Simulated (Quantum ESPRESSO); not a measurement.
# CaPb under changes of volume

One of the cells (29.433 Å³/atom); the others are scaled copies at fixed shape and fractional positions:

```
CELL_PARAMETERS angstrom
3.56664 0.00000 0.00000
0.00000 3.56664 0.00000
0.00000 0.00000 4.62751
ATOMIC_POSITIONS crystal
Pb 0.50000 0.50000 0.50000
Ca 0.00000 0.00000 0.00000
```

The cell comes from a database or a generator and needn't be the stable form of this composition.

| Property | Result |
| --- | --- |
| Program | Quantum ESPRESSO 7.5 |
| Functional | PBE |
| Potentials or basis | SSSP 1.3 efficiency PBE |
| Cutoff | 748 eV |
| Density cutoff | 5987 eV |
| k mesh | 8 × 8 × 6 |
| Occupations | fermi-dirac, width 0.05 eV |
| Spin | no spin polarisation |

```tsv
volume (Å³/atom)	energy over the lowest point (meV/atom)	pressure (GPa)
27.667	?	?
28.256	13.90	2.5
28.844	6.25	1.6
29.433	1.72	0.8
30.022	0.00	0.1
30.610	0.80	-0.6
31.199	3.87	-1.2
```

Task: What does the run at 27.667 Å³/atom give?

Result: Energy over the lowest point 25.03 meV/atom; pressure 3.5 GPa.

Worked out: A Birch-Murnaghan fit of order 3 (a polynomial in V^(-2/3)) to the other rows has its minimum at 30.12 Å³/atom with B0 = V·E''(V) = 34 GPa and B' = 4.5 at fixed shape and positions, which overstates the stiffness. It gives 25.05 meV/atom at 27.667 Å³/atom, against the run's 25.03, and -dE/dV = 3.5 GPa, against 3.5.

Energies are extrapolated to zero smearing.

Cost: 7 timed runs behind this (PBE single point; inputs of 2 atoms) took 63 s to 1.7 min of wall time each (median 77 s), on one thread of Arm Neoverse V1. Launch command: `OMP_NUM_THREADS=1 pw.x -in pw.in > pw.out`. The hosts were shared, so the times are rough.
